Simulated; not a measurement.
# HfH₄Se₄: one molecule under many settings, part 2 of 2

Gaussian basis; the settings change from run to run.

## (9) rPW86-PBE/ANO-RCC-VTZP

Options: D3(BJ) with three-body dispersion, high accuracy.

in.yaml reads:

```yaml
crystal:
  periodic: [false, false, false]
  atoms:
    - {symbol: Se, position_ang: [0.496199, 2.451145, -0.510015]}
    - {symbol: Hf, position_ang: [0.000097, -0.000147, 0.000028]}
    - {symbol: Se, position_ang: [-1.614425, -0.968732, -1.723452]}
    - {symbol: Se, position_ang: [2.183635, -1.319568, -0.080697]}
    - {symbol: Se, position_ang: [-1.064911, -0.163369, 2.313996]}
    - {symbol: H, position_ang: [-0.964211, 2.593927, -0.678759]}
    - {symbol: H, position_ang: [-0.743909, -0.329076, -2.730750]}
    - {symbol: H, position_ang: [2.501833, -0.652387, 1.198074]}
    - {symbol: H, position_ang: [-0.794309, -1.611794, 2.211585]}
basis:
  gaussian: {orbitals: ANO-RCC-VTZP}
hamiltonian: {xc: {name: rPW86-PBE}, dispersion: d3bjatm}
accuracy: high
output: {forces: true}
```

Command:

```bash
> dft run in.yaml --threads 2 --pin off --events-out ev --progress --plain --max-ram 32768MiB --backend cuda --devices 0, --max-vram 18GiB
```

What it wrote:

```text
Functional definition: rPW86-PBE
  name "rPW86-PBE"
  cite "Murray, Lee & Langreth, J. Chem. Theory Comput. 5, 2754 (2009) doi:10.1021/ct900365q"
  cite "Perdew, Burke & Ernzerhof, Phys. Rev. Lett. 77, 3865 (1996) doi:10.1103/PhysRevLett.77.3865"
  parent pbe
  exchange = rpw86_x
  correlation = pbe_c
6137 factors; integrals over basis functions are off by at most 5.9e-9 eV
mean field evaluation 1: about -675088.5252 eV, gradient 7.5e1 eV
mean field evaluation 2: about -675062.4502 eV, gradient 1.9e2 eV
mean field evaluation 4: about -675091.2391 eV, gradient 2.3e1 eV
mean field evaluation 8: about -675092.5812 eV, gradient 4.5e-1 eV
mean field evaluation 16: about -675092.5767 eV, gradient 2.4e-4 eV
mean field -675092.57671758 eV, -24809.1946001876 hartree, gradient 4.0e-8 eV, S^2 0.000000; 0 other end points of the search recorded, 0 dependent functions left out
the calculation of the forces begins
reference -675092.57673671 eV, -24809.1946008905 hartree; 106, 106 occupied and 226, 226 virtual orbitals, 6137 factors
Total energy: -675092.95806654 eV, -24809.2086145033 hartree
Relativity: scalar
Atom 0 at     0.496199     2.451145    -0.510015 Å, force     0.305830     0.097035     0.024010 eV/Å
Atom 1 at     0.000097    -0.000147     0.000028 Å, force    -0.000360    -0.000024    -0.000046 eV/Å
Atom 2 at    -1.614425    -0.968732    -1.723452 Å, force    -0.238916    -0.185699     0.109539 eV/Å
Atom 3 at     2.183635    -1.319568    -0.080697 Å, force     0.053184    -0.181125    -0.259958 eV/Å
Atom 4 at    -1.064911    -0.163369     2.313996 Å, force    -0.119963     0.269833     0.126279 eV/Å
Atom 5 at    -0.964211     2.593927    -0.678759 Å, force    -0.267591     0.025671    -0.033677 eV/Å
Atom 6 at    -0.743909    -0.329076    -2.730750 Å, force     0.158220     0.119590    -0.184997 eV/Å
Atom 7 at     2.501833    -0.652387     1.198074 Å, force     0.057496     0.120161     0.236148 eV/Å
Atom 8 at    -0.794309    -1.611794     2.211585 Å, force     0.052100    -0.265443    -0.017297 eV/Å
Dipole moment:    -0.000090     0.000106    -0.000028 e Å
```

It took 4.2 min on 1 × H100 (card shared with other runs) with 2 threads of AMD EPYC 7R13, shared host; peak host memory 2.5 GiB.

Largest force 0.322 eV/Å, dipole 0.00 D.

## (10) B97/x2c-TZVPPall

Set apart from the defaults: a point charge of 2.00 e beside it.

Changes to in.yaml since step 9:

```diff
@@ -13,5 +13,4 @@
 basis:
-  gaussian: {orbitals: ANO-RCC-VTZP}
-hamiltonian: {xc: {name: rPW86-PBE}, dispersion: d3bjatm}
-accuracy: high
+  gaussian: {orbitals: x2c-TZVPPall, point_charges: [{charge: 2.00, position_ang: [7.212, 0.221, -0.510]}]}
+hamiltonian: {xc: {name: B97}}
 output: {forces: true}
```

The command is unchanged.

What it wrote:

```text
Functional definition: B97
  name "B97"
  cite "Becke, J. Chem. Phys. 107, 8554 (1997) doi:10.1063/1.475007"
  parameter cx = 0.1943
  parameter cx0 = 0.8094
  parameter cx1 = 0.5073
  parameter cx2 = 0.7481
  parameter css0 = 0.1737
  parameter css1 = 2.3487
  parameter css2 = -2.4868
  parameter cos0 = 0.9454
  parameter cos1 = 0.7471
  parameter cos2 = -4.5961
  exchange = spin_sum(e_x_unif_s*poly(b97_u_x, cx0, cx1, cx2)) + cx*exact_x
  correlation = spin_sum(e_c_pw_same_spin*poly(b97_u_same, css0, css1, css2))
      + integral(e_c_pw_opposite_spin*poly(b97_u_opposite, cos0, cos1, cos2))
2816 factors; their error is unknown
mean field evaluation 1: about -674897.7559 eV, gradient 3.1e1 eV
mean field evaluation 2: about -674897.5351 eV, gradient 3.7e1 eV
mean field evaluation 4: about -674899.2498 eV, gradient 5.7e0 eV
mean field evaluation 8: about -674900.5655 eV, gradient 4.5e-1 eV
mean field evaluation 16: about -674900.5656 eV, gradient 1.3e-4 eV
mean field -674900.56562418 eV, -24802.1383226548 hartree, gradient 1.7e-5 eV, S^2 0.000000; 0 other end points of the search recorded, 0 dependent functions left out
the calculation of the forces begins
reference -674900.56566417 eV, -24802.1383241245 hartree; 106, 106 occupied and 239, 239 virtual orbitals, 2816 factors
Total energy: -674900.56566417 eV, -24802.1383241245 hartree
Relativity: scalar
Atom 0 at     0.496199     2.451145    -0.510015 Å, force    -0.007786    -0.087350     0.035399 eV/Å
Atom 1 at     0.000097    -0.000147     0.000028 Å, force    -0.859213     0.232389     0.006203 eV/Å
Atom 2 at    -1.614425    -0.968732    -1.723452 Å, force     0.204251     0.051369     0.232217 eV/Å
Atom 3 at     2.183635    -1.319568    -0.080697 Å, force     0.781987    -0.175757    -0.065486 eV/Å
Atom 4 at    -1.064911    -0.163369     2.313996 Å, force     0.166850     0.052861    -0.228934 eV/Å
Atom 5 at    -0.964211     2.593927    -0.678759 Å, force     0.036221     0.032890    -0.021746 eV/Å
Atom 6 at    -0.743909    -0.329076    -2.730750 Å, force     0.001612     0.031567    -0.026672 eV/Å
Atom 7 at     2.501833    -0.652387     1.198074 Å, force    -0.049195    -0.028359     0.090985 eV/Å
Atom 8 at    -0.794309    -1.611794     2.211585 Å, force    -0.033644    -0.041651    -0.010249 eV/Å
Dipole moment:    -0.941310     0.021876     0.061620 e Å
```

It took 9.5 s on 1 × H100 (card shared with other runs) with 2 threads of AMD EPYC 7R13, shared host; peak host memory 1.6 GiB.

Largest force 0.890 eV/Å, dipole 4.53 D.

## (11) The runs in one table

```tsv
level	charge	multiplicity	geometry	functions	energy (eV)	time
SVWN5/def2-mTZVP	0	1	relaxed	192	-262400.552	10 s
wB97/def2-SVP	0	1	relaxed	180	-262759.577	16 s
B97M-V/def2-mTZVP	0	1	relaxed	192	-262727.312	1.9 min
revPBE0/def2-mTZVPP	0	1	relaxed	200	-262757.679	23 s
CAM-B3LYP/def2-TZVPD	0	1	relaxed	307	-262788.267	7.5 s
B2PLYP/def2-SVPD	0	3	relaxed	231	-262693.729	6.3 min
B3LYP/def2-TZVPP	0	1	relaxed	304	-262781.060	17 s
rPW86-PBE/ANO-RCC-VTZP	0	1	relaxed	332	-675092.958	4.2 min
B97/x2c-TZVPPall	0	1	relaxed, point charge	345	-674900.566	9.5 s
```

## (12) What came out

The summary covers parts 1 to 2.

| quantity | value |
| --- | --- |
| runs | 9 |
| quickest | CAM-B3LYP/def2-TZVPD, 7.5 s |
| slowest | B2PLYP/def2-SVPD, 6.3 min |
| spread of total energies, same state and geometry | 412692.4 eV |
| dipole, same state and geometry | 0.00 to 0.00 D |

B2PLYP/def2-SVPD took 50 times as long as CAM-B3LYP/def2-TZVPD. The jobs differ in tasks and options as well as level. The totals spread over 412692 eV; they can't be compared across methods or bases. Some of these runs are scalar-relativistic and others not, which shifts the totals of all-electron atoms past neon by eV; core potentials, where a basis has them, take the core out of the total altogether. At the PBE0-D4/def2-TZVP geometry and in the same state, runs without warnings or point charges leave forces up to 0.32 eV/Å (rPW86-PBE/ANO-RCC-VTZP).
